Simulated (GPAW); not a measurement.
InSb3:

```xyz
4
Lattice="0.0000 3.7946 3.7946 3.7946 0.0000 3.7946 3.7946 3.7946 0.0000" Properties=species:S:1:pos:R:3 pbc="T T T"
Sb    3.7946    3.7946    3.7946
Sb    5.6918    5.6918    5.6918
Sb    1.8973    1.8973    1.8973
In    0.0000    0.0000    0.0000
```

The cell comes from a database or a generator and needn't be the stable form of this composition.

| Quantity | Value |
| --- | --- |
| Program | GPAW 26.7.0 |
| Task | relaxation of cell and atoms |
| Functional | PBEsol |
| Dispersion | D3(BJ)+ATM |
| Potentials or basis | PAW data sets generated in the run's folder for this functional |
| Cutoff | 600 eV |
| Basis | pw |
| k mesh | 5 × 5 × 5 |
| Occupations | fermi-dirac, width 0.05 eV |
| Spin | no spin polarisation |

At the start: pressure -5.9 GPa; volume 27.32 Å³/atom.

Problem. How do energy, volume and symmetry change on relaxing?

Solution. Over 5 steps the energy falls by 57.7 meV/atom and the volume is 24.58 Å³/atom (-10.0 %); space group Fm-3m (No. 225, to 0.05 Å).

The path:
```tsv
step	energy change (eV)	largest force (eV/Å)	pressure (GPa)	volume (Å³)
1	0.0000	0.0000	-5.86	109.27
2	-0.0419	0.0000	-5.45	108.11
3	-0.2097	0.0000	2.36	95.45
4	-0.2304	0.0000	-0.36	98.79
5	-0.2309	0.0000	-0.02	98.33
```

Final structure:
```
CELL_PARAMETERS angstrom
0.00000 3.66343 3.66343
3.66343 0.00000 3.66343
3.66343 3.66343 0.00000
ATOMIC_POSITIONS crystal
Sb 0.50000 0.50000 0.50000
Sb 0.75000 0.75000 0.75000
Sb 0.25000 0.25000 0.25000
In 0.00000 0.00000 0.00000
```

Caveat: the real-space grid changes only in steps as the cell moves; pairwise dispersion overbinds metals, which lowers pressure and volume.

The GPAW run behind this (4 atoms in its input) took 2.2 min of wall time on one thread of Arm Neoverse V2. The host was shared with other jobs.
